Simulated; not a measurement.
**YTl: response to strain**

Aim: deform YTl (equal xy, yz and zx engineering shear strains of +4 %) and compute stress, forces and field gradients with LAPW, PAW and all-electron datasets made for the crystal.

Program: an electronic-structure code. Level of theory: DFT PBE, scalar-relativistic. These are calculated values, not measurements.

## (1) The structure to begin with

It takes space group Pm-3m (No. 221, cubic). Conventional cell: a = 3.751 Å, b = 3.751 Å, c = 3.751 Å, α = 90.00°, β = 90.00°, γ = 90.00°. Y (site symmetry m-3m) has 8 Tl at 3.25 Å as nearest neighbours. Around Tl (site symmetry m-3m) lie 8 Y at 3.25 Å.

Coordinates:

```cif
data_structure
_symmetry_space_group_name_H-M 'P 1'
_symmetry_Int_Tables_number 1
_cell_length_a 3.7510
_cell_length_b 3.7510
_cell_length_c 3.7510
_cell_angle_alpha 90.000
_cell_angle_beta 90.000
_cell_angle_gamma 90.000
_cell_volume 52.78
loop_
_atom_site_label
_atom_site_type_symbol
_atom_site_fract_x
_atom_site_fract_y
_atom_site_fract_z
_atom_site_occupancy
Y1 Y 0.50000 0.50000 0.50000 1
Tl1 Tl 0.00000 0.00000 0.00000 1
```

Atoms are numbered in the order of the input: Y1, Tl2.

## (2) After the deformation

Space group Pm-3m before, R-3m after.

## (3) LAPW, all electrons

input.yaml reads:

```yaml
crystal:
  lattice:
    - [3.751, 0.07502, 0.07502]
    - [0.07502, 3.751, 0.07502]
    - [0.07502, 0.07502, 3.751]
  atoms:
    - { symbol: "Y", position: [0.5, 0.5, 0.5] }
    - { symbol: Tl, position: [0.0, 0.0, 0.0] }
kpoints:
  mp_grid: { grid: [11, 11, 11] }
scf:
  occupations: { method: fermi_dirac, width: 0.05 }
hamiltonian:
  xc: pbe
  pseudopotentials: { kind: all_electron, lapw: { basis_error: 0.001 } }
output:
  forces: true
  stress: true
  eigenvalues: true
```

The program printed (excerpt; [...] marks lines left out):

```text
LAPW: plane waves up to 6.818 Å⁻¹, error target 1.0e-3 eV per atom; small_component_spin mean_spin; Y in spheres of 1.541 Å, 27 of its electrons in bands, Dirac shells []; Tl in spheres of 1.664 Å, 35 of its electrons in bands, Dirac shells []
[...]
Pseudopotentials: kind: all_electron
Pseudopotential: Y, LAPW, valence charge 27, Koelling and Harmon's equation, gaussian nucleus
Pseudopotential: Tl, LAPW, valence charge 35, Koelling and Harmon's equation, gaussian nucleus
Functional definition: PBE
[...]
Crystal: 2 atoms, lattice volume = 52.714 Å³
Basis set: ecut = 177.09219186043032 eV, 263 PW (Γ), exchange–correlation at level 2
Bands: 38, of which v1, the nominal top of the filled ones, is band 31 counted from 1 (30 counted from 0)
Symmetry: 12 space group operations
Space group: R-3m (ITA 166), of the structure as read, at distance tolerance 3.7e-5 Å
k-points: 146 of 1331
[...]
SCF iter   1: F=—  HF=-642896.407986 eV  |F-HF|=—  |Δ(HF+E_count)|=         —  Δρ=8.76e-3  dr2=4.47e-2  ethr=7.19e-5  ⟨swp⟩=3.0  Hψ=34492  notcnv=0
[...]
SCF iter  10: F=-642896.262952 eV  HF=-642896.262952 eV  |F-HF|=4.12e-8  |Δ(HF+E_count)|=   1.07e-8  Δρ=6.10e-6  dr2=2.81e-8  ethr=3.22e-10  ⟨swp⟩=2.0  Hψ=16700  notcnv=0
[...]
SCF converged after 10 iterations
Free energy (F): -642896.262952 eV
[...]
E sigma→0 (E₀):  -642896.257130 eV
Entropy (-TS):   -0.011644 eV (-5.822 meV/atom)
Fermi energy:    15.875809 eV
[...]
--- Forces (eV/Å), atoms counted from 1 ---
  atom   1  Y     -0.00000000     0.00000000     0.00000000
  atom   2  Tl    -0.00000000     0.00000000     0.00000000
[...]
--- Stress (GPa, compression-positive) ---
        2.686632      -1.155020      -1.155020
       -1.155020       2.686632      -1.155020
       -1.155020      -1.155020       2.686632
  P = ⅓ Tr σ = 2.6866 GPa (26.866 kbar)
--- Band table (eV; the first three rows and the last of 146) ---
[...]
```

It took 40 s on 1 thread, shared host.

This run gives: pressure 2.69 GPa; no gap.

## (4) PAW on the default files

Edit input.yaml of step 3 so:

```diff
@@ -14,3 +14,3 @@
   xc: pbe
-  pseudopotentials: { kind: all_electron, lapw: { basis_error: 0.001 } }
+  pseudopotentials: { kind: paw }
 output:
@@ -19 +19,2 @@
   eigenvalues: true
+  efg: { contact_densities: true }
```

The program printed (excerpt; [...] marks lines left out):

```text
Y, Tl: output.efg is read without spin–orbit coupling, which moves field gradients at and beside such atoms by some per cent and up to a factor of two; PAW files take it under magnetization.noncollinear and magnetization.spin_orbit
[...]
Pseudopotentials: kind: paw
Pseudopotential: Y, paw, valence charge 11, recommended cutoff 420 eV (normal)
Pseudopotential: Tl, paw, valence charge 13, recommended cutoff 420 eV (normal)
Functional definition: PBE
[...]
Crystal: 2 atoms, lattice volume = 52.714 Å³
Basis set: ecut = 420 eV, 1027 PW (Γ), exchange–correlation on 54×54×54 points (8 copies of the dense FFT grid, shifted against one another)
Bands: 16, of which v1, the nominal top of the filled ones, is band 12 counted from 1 (11 counted from 0)
Symmetry: 12 space group operations
Space group: R-3m (ITA 166), of the structure as read, at distance tolerance 3.7e-5 Å
k-points: 146 of 1331
[...]
--- Forces (eV/Å), atoms counted from 1 ---
  atom   1  Y      0.00000000     0.00000000    -0.00000000
  atom   2  Tl     0.00000000     0.00000000     0.00000000
[...]
--- Stress (GPa, compression-positive) ---
        2.682162      -1.155055      -1.155055
       -1.155055       2.682162      -1.155055
       -1.155055      -1.155055       2.682162
  P = ⅓ Tr σ = 2.6822 GPa (26.822 kbar)
--- PAW observables at the nuclei: V_zz in 10²¹ V/m², potentials from the cell's mean, atoms counted from 1 ---
  atom   1  Y  V_zz =    +1.470470   η = 0.0000   by run symmetry: allowed
            electrostatic potential = -5719.015731 V   contact ρ = 443892.971152 e/Å³
  atom   2  Tl V_zz =    +7.191374   η = 0.0000   by run symmetry: allowed
            electrostatic potential = -17135.861268 V   contact ρ = 15283467.841891 e/Å³
--- Band table (eV; the first three rows and the last of 146) ---
  k-point 0: bands = ["-30.8928", "-10.8297", "-10.8297", "-10.8033", "0.3686", "0.3686", "0.5884", "0.5884", "0.6526", "3.1069", "12.0167", "12.0167", "15.2252", "15.2252", "15.3096", "15.6080"]
[...]
```

Wall time 6.6 s (1 thread, shared host).

Result: pressure 2.68 GPa; no gap; Vzz Y1 1.47 (η = 0.00), Tl2 7.19 (η = 0.00) (10²¹ V/m²).

## (5) All-electron PAW on datasets made for the crystal

Edit input.yaml of step 4 so:

```diff
@@ -14,3 +14,3 @@
   xc: pbe
-  pseudopotentials: { kind: paw }
+  pseudopotentials: { kind: all_electron, datasets: crystal }
 output:
```

The program printed (excerpt; [...] marks lines left out):

```text
[...]
Y, Tl: output.efg is read without spin–orbit coupling, which moves field gradients at and beside such atoms by some per cent and up to a factor of two; PAW files take it under magnetization.noncollinear and magnetization.spin_orbit
[...]
Pseudopotentials: kind: all_electron
Pseudopotential: Y, paw, valence charge 11, recommended cutoff 240 eV (normal), Koelling and Harmon's equation, gaussian nucleus
Pseudopotential: Tl, paw, valence charge 13, recommended cutoff 240 eV (normal), Koelling and Harmon's equation, gaussian nucleus
Functional definition: PBE
[...]
Crystal: 2 atoms, lattice volume = 52.714 Å³
Basis set: ecut = 240 eV, 449 PW (Γ), exchange–correlation on 40×40×40 points (8 copies of the dense FFT grid, shifted against one another)
Bands: 16, of which v1, the nominal top of the filled ones, is band 12 counted from 1 (11 counted from 0)
Symmetry: 12 space group operations
[...]
--- Forces (eV/Å), atoms counted from 1 ---
  atom   1  Y      0.00000000     0.00000000     0.00000000
  atom   2  Tl    -0.00000000     0.00000000    -0.00000000
[...]
--- Stress (GPa, compression-positive) ---
        2.686111      -1.155058      -1.155058
       -1.155058       2.686111      -1.155058
       -1.155058      -1.155058       2.686111
  P = ⅓ Tr σ = 2.6861 GPa (26.861 kbar)
--- PAW observables at the nuclei: V_zz in 10²¹ V/m², potentials from the cell's mean, atoms counted from 1 ---
  atom   1  Y  V_zz =    +1.429681   η = 0.0000   by run symmetry: allowed
            electrostatic potential = -5718.981544 V   contact ρ = 443961.957593 e/Å³
  atom   2  Tl V_zz =    +7.017295   η = 0.0000   by run symmetry: allowed
            electrostatic potential = -17135.931433 V   contact ρ = 15273531.417650 e/Å³
--- Band table (eV; the first three rows and the last of 146) ---
  k-point 0: bands = ["-27.1454", "-7.0818", "-7.0818", "-7.0555", "4.1238", "4.1238", "4.3450", "4.3450", "4.4082", "6.8546", "15.7651", "15.7651", "18.9727", "18.9727"]
[...]
```

Wall time 13 s (1 thread, shared host).

Read from it: pressure 2.69 GPa; no gap; Vzz Y1 1.43 (η = 0.00), Tl2 7.02 (η = 0.00) (10²¹ V/m²).

## (6) Side by side

Stress (GPa, compression positive):

| method | xx | yy | zz | yz | xz | xy |
| --- | --- | --- | --- | --- | --- | --- |
| LAPW | 2.69 | 2.69 | 2.69 | -1.16 | -1.16 | -1.16 |
| PAW | 2.68 | 2.68 | 2.68 | -1.16 | -1.16 | -1.16 |
| crystal datasets | 2.69 | 2.69 | 2.69 | -1.16 | -1.16 | -1.16 |

| method | pressure (GPa) | Vzz Y1 (10²¹ V/m²) | Vzz Tl2 (10²¹ V/m²) | SCF cycles, all passes | time |
| --- | --- | --- | --- | --- | --- |
| LAPW | 2.69 | – | – | 10 | 40 s |
| PAW | 2.68 | 1.47 | 7.19 | 6 | 6.6 s |
| crystal datasets | 2.69 | 1.43 | 7.02 | 9 | 13 s |

## (7) What came out

| quantity | value |
| --- | --- |
| pressure | LAPW 2.69, PAW 2.68, crystal datasets 2.69 GPa |
| largest shear or deviatoric stress (LAPW) | 1.16 GPa |

**Reading.** The largest part of the stress beyond the pressure is 1.16 GPa in size; the atoms are carried along and not relaxed. No run of the undeformed cell stands beside it, so the pressure holds what the given cell had before the change. PAW: stress within 0.01 GPa of LAPW. Crystal datasets: stress within 0.01 GPa of LAPW. Spin-orbit coupling is left out, though the cell holds Tl; in elements this heavy it can shift bands and gaps by tenths of an eV.
